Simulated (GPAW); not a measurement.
Crystal: CdPbS2.

```
CELL_PARAMETERS angstrom
4.09158 0.00000 0.00000
0.00000 4.09158 0.00000
0.00000 0.00000 5.79443
ATOMIC_POSITIONS crystal
Pb 0.50000 0.50000 0.50000
Cd 0.00000 0.00000 0.00000
S 0.50000 0.50000 0.00000
S 0.00000 0.00000 0.50000
```

The cell comes from a database or a generator and needn't be the stable form of this composition.

Base run:

```yaml
Program: GPAW 26.7.0
Functional: LDA
Potentials_or_basis: the program's PAW data sets (release 1.2.1) made for this functional
Cutoff: 600 eV
Basis: pw
k_mesh: 5 × 5 × 4
Occupations: fermi-dirac, width 0.05 eV
Spin: no spin polarisation
```

Its results: pressure -5.9 GPa.

Question: The run is repeated on the same cell with these changes: cutoff from 600 eV to 450 eV. What comes out?

Answer: Pressure -6.8 GPa.

Caveats: the cutoff is short for stress and forces, so pressures can be off by a GPa or more (some runs).

Wall times with 4 atoms in the input: LDA single point, 23 s; LDA band structure, 3.9 min. They ran on one thread of Arm Neoverse V1. Each time covers all that its run computed. The hosts were shared, so the times are rough.
